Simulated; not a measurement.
# NbC: stress in a strained cell, part 2 of 2

NbC is deformed so: equal xx and yy strain of +3 %. What stress and forces result, by LAPW, PAW and all-electron datasets made for the crystal?

DFT PBE; a database cell (COD). «Crystal datasets» are all-electron PAW datasets made for this crystal. Earlier steps stand in the parts before.

## (5) All-electron PAW on datasets made for the crystal

File input.yaml:

```yaml
crystal:
  lattice:
    - [0.0, 2.266, 2.2]
    - [2.266, 0.0, 2.2]
    - [2.266, 2.266, 0.0]
  atoms:
    - { symbol: Nb, position: [0.0, 0.0, 0.0] }
    - { symbol: C, position: [0.5, 0.5, 0.5] }
kpoints:
  mp_grid: { grid: [14, 14, 14] }
scf:
  occupations: { method: fermi_dirac, width: 0.08 }
hamiltonian:
  xc: pbe
  pseudopotentials: { kind: all_electron, datasets: crystal }
output:
  forces: true
  stress: true
  eigenvalues: true
  efg: { contact_densities: true }
```

The run is started by

```
$ dft run input.yaml --threads 1 --pin off --max-ram 3072MiB --backend cpu --events-out ev --progress --plain --runs-dir out
```

The log of the run:

```text
hamiltonian.pseudopotentials.datasets: crystal makes datasets for this crystal and solves the spheres of its atoms anew in each pass: cutoff 340.0 eV, the density's 1360.0 eV; for an error of 0.50 meV an atom under PBE, 1.0 meV for the cell; an energy difference from a run of another recipe may be off by several times the error for the cell, under r2SCAN by more, where some 0.1 meV an atom stays at smaller errors; C in spheres of 0.963 Å, 4 of its electrons in bands; Nb in spheres of 1.228 Å, 13 of its electrons in bands
band count auto-derived: 15 (N_el = 17.0; filled up to band 9; 13 by the electrons, moments and atoms)
Nb: output.efg is read without spin–orbit coupling, which moves field gradients at and beside such atoms by some per cent and up to a factor of two; PAW files take it under magnetization.noncollinear and magnetization.spin_orbit
Engine: dft
Pseudopotentials: kind: all_electron
Pseudopotential: Nb, paw, valence charge 13, recommended cutoff 340 eV (normal), Koelling and Harmon's equation, gaussian nucleus
Pseudopotential: C, paw, valence charge 4, recommended cutoff 340 eV (normal), Koelling and Harmon's equation, gaussian nucleus
Functional definition: PBE
  parameter kappa = 0.804
  parameter beta = 0.06672455060314922
  exchange = pbe_x(kappa = kappa, mu = beta*pi^2/3)
  correlation = pbe_c(beta = beta)
Crystal: 2 atoms, lattice volume = 22.593 Å³
Basis set: ecut = 340 eV, 331 PW (Γ), exchange–correlation on 40×40×40 points (8 copies of the dense FFT grid, shifted against one another)
Bands: 15, of which v1, the nominal top of the filled ones, is band 9 counted from 1 (8 counted from 0)
Symmetry: 16 space group operations
Space group: I4/mmm (ITA 139), of the structure as read, at distance tolerance 2.8e-5 Å
k-points: 244 of 2744
Non-local potential: Nb, projectors of the file, l = 0: 2, l = 1: 2, l = 2: 2
Non-local potential: C, projectors of the file, l = 0: 1, l = 1: 1
PAW form: soft (Blöchl's): semilocal exchange-correlation on the pseudo side does not see the compensation charge
PAW one-centre angular grid: Nb, 590 points (default); XC on its mesh's 1851 points in the sphere
PAW one-centre angular grid: C, 110 points (default); XC on its mesh's 1957 points in the sphere
Initial density: superposition of atomic densities (neutral atoms: chi_scale 0, normalization atom)
Initial wavefunctions: pseudopotential atomic-orbital guess
Functional: x = pbe(κ = 0.804, μ = 0.2195149727645171), c = pbe(β = 0.06672455060314922)
iter 1 solved again at ethr=9.01e-2 eV; its pass at ethr=1.00e-1 eV (dr2=1.53e1 eV) is discarded
SCF iter   1: F=—  HF=-104987.323588 eV  |F-HF|=—  |Δ(HF+E_count)|=         —  Δρ=2.19e-1  dr2=1.55e1  ethr=9.01e-2  ⟨swp⟩=2.0  Hψ=19929  notcnv=0
preconditioner: auto → none  [metal: Δε(μ)=0.039 eV  Ē_g=13.083 eV  σ=0.080 eV  W_gap=0.12  n_scr=8 (ndim 8)  ℏωp=23.4 eV  f_vac=0.000  D(μ)=0.70/eV (n_scr^D=0)  sad-step TF]
iter 2 solved again at ethr=7.98e-3 eV; its pass at ethr=9.01e-2 eV (dr2=1.36e0 eV) is discarded
SCF iter   2: F=—  HF=-104983.964270 eV  |F-HF|=—  |Δ(HF+E_count)|=    3.36e0  Δρ=6.56e-2  dr2=1.35e0  ethr=7.98e-3  ⟨swp⟩=2.2  Hψ=14719  notcnv=0  defer=9
SCF iter   3: F=—  HF=-104983.704127 eV  |F-HF|=—  |Δ(HF+E_count)|=   2.60e-1  Δρ=4.38e-2  dr2=4.15e-1  ethr=7.95e-3  ⟨swp⟩=3.3  Hψ=9405  notcnv=0  defer=22
SCF iter   4: F=—  HF=-104983.665685 eV  |F-HF|=—  |Δ(HF+E_count)|=   3.84e-2  Δρ=1.57e-2  dr2=4.10e-2  ethr=2.44e-3  ⟨swp⟩=2.1  Hψ=7356  notcnv=0  defer=21
SCF iter   5: F=—  HF=-104983.659738 eV  |F-HF|=—  |Δ(HF+E_count)|=   5.95e-3  Δρ=3.52e-3  dr2=2.57e-3  ethr=2.41e-4  ⟨swp⟩=2.7  Hψ=10272  notcnv=0  defer=10
SCF iter   6: F=—  HF=-104983.660163 eV  |F-HF|=—  |Δ(HF+E_count)|=   4.25e-4  Δρ=8.28e-4  dr2=1.07e-4  ethr=1.51e-5  ⟨swp⟩=2.8  Hψ=6234  notcnv=0
SCF iter   7: F=—  HF=-104983.660150 eV  |F-HF|=—  |Δ(HF+E_count)|=   1.29e-5  Δρ=1.94e-4  dr2=4.73e-6  ethr=6.32e-7  ⟨swp⟩=2.8  Hψ=8983  notcnv=0
SCF iter   8: F=—  HF=-104983.660148 eV  |F-HF|=—  |Δ(HF+E_count)|=   2.38e-6  Δρ=2.62e-5  dr2=1.46e-7  ethr=2.78e-8  ⟨swp⟩=2.9  Hψ=6292  notcnv=0
SCF iter   9: F=-104983.660148 eV  HF=-104983.660148 eV  |F-HF|=1.73e-9  |Δ(HF+E_count)|=   2.67e-8  Δρ=2.50e-6  dr2=2.01e-9  ethr=8.58e-10  ⟨swp⟩=2.9  Hψ=6199  notcnv=0
SCF 1 converged in 9 iterations: F = -104983.660153 eV  dr2 = 2.01e-9
  Residual-converged pass: ⟨swp⟩=3.1  Hψ=6976  notcnv=0  max |occ|·‖R‖ = 5.2e-6 eV (tolerance 5.3e-6 eV)  dr2=1.98e-9  dr2_onsite=3.62e-10  max |Δocc| = 7.5e-9
SCF converged after 9 iterations
Free energy (F): -104983.660153 eV
Harris-Foulkes:  -104983.660153 eV  (|F-HF|=1.73e-9)
Internal energy: -104983.644805 eV  (E = F + TS)
E sigma→0 (E₀):  -104983.652479 eV
Entropy (-TS):   -0.015348 eV (-7.674 meV/atom)
Past the cutoff: the bands carry plane waves up to 1.75 times it, of which those up to 1.5 times it add -0.000381 eV an atom, each by itself; the spheres take 0.000144 eV an atom off the energy for waves past 1.75 times it
By the cutoff:   a pressure is off by up to 0.006 GPa (1.2 times the spheres' own share and the shells' term, over an atom's volume, and 0.004 GPa: a bound that held against runs at twice the plane waves)
Past the cutoffs: a stress includes 0.0018 GPa for waves and charges beyond them, in addition to the slope of what the spheres take
In the spheres:  the bands' charges fall short by 5.5e-7 e at most (sound up to 1e-3)
Fermi energy:    20.368172 eV
--- Per-component energies (eV) ---
  The terms above E_closure are by the made datasets' own strengths, without shells solved beside the bands.
--- Forces (eV/Å), atoms counted from 1 ---
  atom   1  Nb    -0.00000000     0.00000000     0.00000000
  atom   2  C      0.00000000     0.00000000     0.00000000
  max |Σ_I F_I| component: 2.37e-30 eV/Å
--- Stress (GPa, compression-positive) ---
       -5.478709       0.000000       0.000000
        0.000000      -5.478709       0.000000
        0.000000       0.000000      11.179874
  P = ⅓ Tr σ = 0.0742 GPa (0.742 kbar)
--- PAW observables at the nuclei: V_zz in 10²¹ V/m², potentials from the cell's mean, atoms counted from 1 ---
  atom   1  Nb V_zz =    -5.574514   η = 0.0000   by run symmetry: allowed
            electrostatic potential = -6144.056952 V   contact ρ = 540968.319953 e/Å³
  atom   2  C  V_zz =    -0.470805   η = 0.0000   by run symmetry: allowed
            electrostatic potential = -426.229140 V   contact ρ = 869.403636 e/Å³
--- Band table (eV; the first three rows and the last of 244) ---
  k-point 0: bands = ["-35.4057", "-11.1378", "-11.1378", "-11.1300", "6.9635", "18.9535", "18.9535", "19.2630", "20.0619", "20.0619", "20.2246", "20.5260", "20.8031", "27.8859"]
  k-point 1: bands = ["-35.4007", "-11.1778", "-11.1427", "-11.1356", "7.0906", "18.4606", "18.6856", "18.9011", "19.4690", "19.5840", "20.4441", "21.6418", "21.9124", "28.1270"]
  k-point 2: bands = ["-35.3867", "-11.2953", "-11.1564", "-11.1443", "7.4570", "17.4215", "17.7666", "17.9263", "19.6831", "19.7813", "20.8569", "23.0924", "23.4102", "28.7183"]
  k-point 243: bands = ["-35.2621", "-11.8436", "-11.4386", "-11.4386", "8.3035", "16.2061", "16.7303", "18.9019", "18.9019", "22.3190", "23.5175", "23.5175", "26.9360", "30.1358"]
```

It took 23 s on 1 thread of Intel Xeon Platinum 8375C at 2.90GHz (Ice Lake), shared host; peak memory 0.63 GiB.

Result: pressure 0.07 GPa; no gap; Vzz Nb1 -5.57 (η = 0.00), C2 -0.47 (η = 0.00) (10²¹ V/m²).

## (6) Side by side

Stress (GPa, compression positive):

| method | xx | yy | zz | yz | xz | xy |
| --- | --- | --- | --- | --- | --- | --- |
| LAPW | -5.48 | -5.48 | 11.18 | 0.00 | 0.00 | 0.00 |
| PAW | -5.46 | -5.46 | 11.21 | 0.00 | 0.00 | 0.00 |
| crystal datasets | -5.48 | -5.48 | 11.18 | 0.00 | 0.00 | 0.00 |

| method | pressure (GPa) | Vzz Nb1 (10²¹ V/m²) | Vzz C2 (10²¹ V/m²) | SCF cycles, all passes |
| --- | --- | --- | --- | --- |
| LAPW | 0.07 | – | – | 10 |
| PAW | 0.10 | -5.44 | -0.47 | 6 |
| crystal datasets | 0.07 | -5.57 | -0.47 | 9 |

## (7) What came out

The summary covers parts 1 to 2.

| quantity | value |
| --- | --- |
| pressure | LAPW 0.07, PAW 0.10, crystal datasets 0.07 GPa |
| largest shear or deviatoric stress (LAPW) | 11.11 GPa |

In words: The largest part of the stress beyond the pressure is 11.11 GPa in size, in the zz component; the atoms are carried along and not relaxed. No run of the undeformed cell stands beside it, so the pressure holds what the given cell had before the change. PAW: stress within 0.03 GPa of LAPW. Crystal datasets: stress within 0.01 GPa of LAPW.
